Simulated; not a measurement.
# CHGeN (triplet): one geometry, many settings at a displaced geometry (v1)

What do other methods and options give for CHGeN (triplet) at this geometry, and how long do they take?

The runs use an electronic-structure code, Gaussian basis; the settings change from run to run.

23 further runs of the same task are left out: 8 that didn't finish, 15 set aside as unsound or not needed.

### Step 1. The system

The geometry is a PBE0/def2-TZVP stationary point (not a proven minimum) with its atoms shifted at random (size 0.040 Å). No spin-orbit coupling is included. The filled d shell of Ge may be among the frozen orbitals whatever the setting's name suggests; the logs give the count.

4 atoms, charge 0, spin multiplicity 3.

Atoms are counted from 1 here; the program's logs count them from 0.

Bond lengths: C1–N2 1.210 Å, C1–Ge3 2.187 Å, N2–Ge3 2.267 Å, N2–H4 1.003 Å. Angles: N2–C1–Ge3 77.9°, C1–N2–Ge3 70.6°, C1–N2–H4 135.1°, Ge3–N2–H4 154.2°, C1–Ge3–N2 31.5°.

### Step 2. MRCISD+Q(relaxed)(14,8)/STO-3G

in.yaml reads:

```yaml
crystal:
  periodic: [false, false, false]
  atoms:
    - {symbol: C, position_ang: [-0.033671, -0.813990, 1.419766]}
    - {symbol: N, position_ang: [-0.034504, 0.372932, 1.655102]}
    - {symbol: Ge, position_ang: [0.013460, 0.049753, -0.588387]}
    - {symbol: H, position_ang: [-0.089317, 0.931596, 2.485834]}
basis:
  gaussian: {orbitals: STO-3G}
magnetization: {spin_polarized: false, initial_magnetization: 2}
correlation: {method: fic_mrcisd_q_relaxed, electrons: valence, active_space: {window: {electrons: 14, orbitals: 8}}}
```

Started as:

```console
$ dft run in.yaml --threads 1 --pin off --events-out ev --progress --plain --max-ram 2393MiB
```

Output (excerpt; [...] marks lines left out):

```text
Functional definition: HF
  name "HF"
  cite "Fock, Z. Phys. 61, 126 (1930) doi:10.1007/BF01340294"
  parent pbe
[...]
325 factors; integrals over basis functions are off by at most 3.1e-5 eV
[...]
mean field -58321.68342327 eV, -2143.2823339483 hartree, gradient 3.9e-6 eV, S^2 2.000000; 0 other end points of the search recorded, 0 dependent functions left out
reference -58321.68342327 eV, -2143.2823339483 hartree; 24, 22 occupied and 5, 7 virtual orbitals, 325 factors
state -58321.68777874 eV, -2143.2824940089 hartree
contracted CI cycle   1: correlation 0.00000000 eV, 0.0000000000 hartree, residual 1.44e1 eV
contracted CI cycle   2: correlation -3.63889117 eV, -0.1337267838 hartree, residual 3.82e0 eV
contracted CI cycle   3: correlation -4.00115584 eV, -0.1470397649 hartree, residual 1.42e0 eV
contracted CI cycle   4: correlation -4.06121804 eV, -0.1492470103 hartree, residual 5.06e-1 eV
contracted CI cycle   5: correlation -4.06797699 eV, -0.1494953970 hartree, residual 2.04e-1 eV
contracted CI cycle   6: correlation -4.06903458 eV, -0.1495342626 hartree, residual 8.16e-2 eV
contracted CI cycle   7: correlation -4.06919535 eV, -0.1495401709 hartree, residual 2.96e-2 eV
contracted CI cycle   8: correlation -4.06921810 eV, -0.1495410070 hartree, residual 1.12e-2 eV
contracted CI cycle   9: correlation -4.06922160 eV, -0.1495411355 hartree, residual 5.52e-3 eV
contracted CI cycle  10: correlation -4.06922232 eV, -0.1495411620 hartree, residual 3.03e-3 eV
contracted CI cycle  11: correlation -4.06922254 eV, -0.1495411702 hartree, residual 1.36e-3 eV
state -58321.68777874 eV, -2143.2824940089 hartree; corrected -58326.20212832 eV, -2143.4483932961 hartree
Total energy: -58326.20212832 eV, -2143.4483932961 hartree
```

Wall time 1.7 s (1 thread of Arm Neoverse V2, shared host).

From the report: 64 determinants; active occupations 2.00, 2.00, 2.00, 2.00, 2.00, 2.00, 1.00, 1.00.

### Step 3. NEVPT4(SD)(2,6)/STO-3G

Changes to in.yaml since step 2:

```diff
@@ -10,2 +10,3 @@
 magnetization: {spin_polarized: false, initial_magnetization: 2}
-correlation: {method: fic_mrcisd_q_relaxed, electrons: valence, active_space: {window: {electrons: 14, orbitals: 8}}}
+correlation: {method: fic_nevpt4_sd, electrons: all, active_space: {window: {electrons: 2, orbitals: 6}, states: [{multiplicity: 3, weights: [1, 0.5, 1, 1]}], root: 0}}
+accuracy: high
```

Launched as before.

Output (excerpt; [...] marks lines left out):

```text
Functional definition: HF
  name "HF"
  cite "Fock, Z. Phys. 61, 126 (1930) doi:10.1007/BF01340294"
  parent pbe
[...]
436 factors; integrals over basis functions are off by at most 4.7e-9 eV
[...]
mean field -58321.68366426 eV, -2143.2823428043 hartree, gradient 2.1e-8 eV, S^2 2.000000; 0 other end points of the search recorded, 0 dependent functions left out
reference -58321.68366426 eV, -2143.2823428043 hartree; 24, 22 occupied and 5, 7 virtual orbitals, 436 factors
state -58321.56120300 eV, -2143.2778424363 hartree
state -58320.06662885 eV, -2143.2229178491 hartree
state -58318.18077329 eV, -2143.1536139356 hartree
state -58318.01943036 eV, -2143.1476846926 hartree
state -58321.56120300 eV, -2143.2778424363 hartree; corrected -58325.82925741 eV, -2143.4346905427 hartree
state -58320.06662885 eV, -2143.2229178491 hartree; corrected -58324.21107924 eV, -2143.3752235920 hartree
state -58318.18077329 eV, -2143.1536139356 hartree; corrected -58321.90805327 eV, -2143.2905889485 hartree
state -58318.01943036 eV, -2143.1476846926 hartree; corrected -58322.19912112 eV, -2143.3012854947 hartree
WARN: 1 active orbitals are nearly empty or full. The corrections depend on them more than the energy does, and are more stable in an active space without them
Total energy: -58325.82925741 eV, -2143.4346905427 hartree
```

Wall time 2 s (1 thread of Arm Neoverse V2, shared host).

From the report: 36 determinants; active occupations (of the averaged states) 0.65, 0.60, 0.50, 0.26, 0.00, 0.00. The report marks this result as in doubt.

### Step 4. CCSDT(Q)/STO-3G

in.yaml reads:

```yaml
crystal:
  periodic: [false, false, false]
  atoms:
    - {symbol: C, position_ang: [-0.033671, -0.813990, 1.419766]}
    - {symbol: N, position_ang: [-0.034504, 0.372932, 1.655102]}
    - {symbol: Ge, position_ang: [0.013460, 0.049753, -0.588387]}
    - {symbol: H, position_ang: [-0.089317, 0.931596, 2.485834]}
basis:
  gaussian: {orbitals: STO-3G}
magnetization: {spin_polarized: true, initial_magnetization: 2}
hamiltonian: {xc: {name: PBE}}
correlation: {method: ccsdt_q, electrons: all}
scf: {lower_state_search: off}
```

Same command.

Output (excerpt; [...] marks lines left out):

```text
Functional definition: PBE
  name "PBE"
  cite "Perdew, Burke & Ernzerhof, Phys. Rev. Lett. 77, 3865 (1996) doi:10.1103/PhysRevLett.77.3865"
  parent pbe
[...]
419 factors; integrals over basis functions are off by at most 3.4e-8 eV
[...]
mean field -58357.42886180 eV, -2144.5959545853 hartree, gradient 2.1e-6 eV, S^2 2.005872; 0 other end points of the search recorded, 0 dependent functions left out
reference -58319.14446313 eV, -2143.1890288842 hartree; 24, 22 occupied and 5, 7 virtual orbitals, 419 factors
second order -4.84564644 eV of doubles, -1.85338181 eV of singles
cycle   1  -5.91148904 eV  change    6.9e-1 eV  update   1.7e-1
[...]
cycle  22  -7.17286568 eV  change   -3.5e-6 eV  update   2.0e-6
perturbative correction -0.01268806 eV, -0.0004662774 hartree
Total energy: -58326.33001687 eV, -2143.4530931134 hartree
Checks for a lower state left out: stability, starts, cluster_reference, orbital_swaps, neighbouring_geometries, increment
```

Wall time 35 s (1 thread of Arm Neoverse V2, shared host); peak memory 1.5 GiB.

From the report: ⟨S²⟩ of the determinant 2.006 (pure triplet: 2.00); correlation -7.1856 eV; T1 0.048; largest double amplitude 0.12. The orbitals are Kohn-Sham ones, so correlation energy and T1 don't compare with those on Hartree-Fock orbitals.

### Step 5. BCCD(T) on ROHF/cc-pVDZ

in.yaml reads:

```yaml
crystal:
  periodic: [false, false, false]
  atoms:
    - {symbol: C, position_ang: [-0.033671, -0.813990, 1.419766]}
    - {symbol: N, position_ang: [-0.034504, 0.372932, 1.655102]}
    - {symbol: Ge, position_ang: [0.013460, 0.049753, -0.588387]}
    - {symbol: H, position_ang: [-0.089317, 0.931596, 2.485834]}
basis:
  gaussian: {orbitals: cc-pVDZ}
magnetization: {spin_polarized: false, initial_magnetization: 2}
correlation: {method: bccd_t, electrons: outside_noble_gas}
scf: {omitted_lower_state_checks: [cluster_reference]}
```

The command is unchanged.

Output (excerpt; [...] marks lines left out):

```text
Functional definition: HF
  name "HF"
  cite "Fock, Z. Phys. 61, 126 (1930) doi:10.1007/BF01340294"
  parent pbe
[...]
643 factors; integrals over basis functions are off by at most 1.3e-3 eV
[...]
mean field -58997.71894023 eV, -2168.1261809634 hartree, gradient 5.6e-6 eV, S^2 2.000000; 5 other end points of the search recorded, 0 dependent functions left out
16 core orbitals not correlated: weight in the atoms' cores, before any rotation towards them, 0.999 or more for the frozen orbitals, at most 0.001 for the correlated occupied ones
reference -58997.71894023 eV, -2168.1261809634 hartree; 8, 6 occupied and 36, 38 virtual orbitals, 643 factors
second order -9.12889743 eV of doubles, -0.11366319 eV of singles
cycle   1  -9.48370513 eV  change   -2.4e-1 eV  update   1.0e-1
[...]
cycle  14  -9.88991698 eV  change   -2.4e-7 eV  update   1.0e-5
perturbative correction -0.45627698 eV, -0.0167678699 hartree
Total energy: -59008.06513419 eV, -2168.5063965785 hartree
Checks for a lower state left out: cluster_reference
```

Wall time 3.3 s (1 thread of Arm Neoverse V2, shared host).

From the report: correlation -10.3462 eV; largest double amplitude 0.08.

### Step 6. The runs in one table

Where basis and cores are those of an earlier UCCSDT(Q)/cc-pVDZ run (-59008.1382 eV), and the state is the same kind, the miss against it is given. † marks a result that the program doubts.

```
                                               level         correlated  functions  energy (eV)  from UCCSDT(Q) (meV)   time
                      MRCISD+Q(relaxed)(14,8)/STO-3G            valence         29  -58326.2021                        1.7 s
NEVPT4(SD)(2,6)/STO-3G (lowest root of an average) †                all         29  -58325.8293                          2 s
                   CCSDT(Q)/STO-3G (on PBE orbitals)                all         29  -58326.3300                         35 s
                             BCCD(T) on ROHF/cc-pVDZ  outside noble gas         60  -59008.0651                  73.1  3.3 s
```

### Step 7. Summary of results

| quantity | value |
| --- | --- |
| runs | 4 |
| quickest | MRCISD+Q(relaxed)(14,8)/STO-3G, 1.7 s |
| slowest | CCSDT(Q)/STO-3G (on PBE orbitals), 35 s |

What this shows: Total energies in different bases, with other cores or another treatment of relativity can't be set against each other. CCSDT(Q)/STO-3G (on PBE orbitals) took 21 times as long as MRCISD+Q(relaxed)(14,8)/STO-3G; the jobs differ in more than the method.
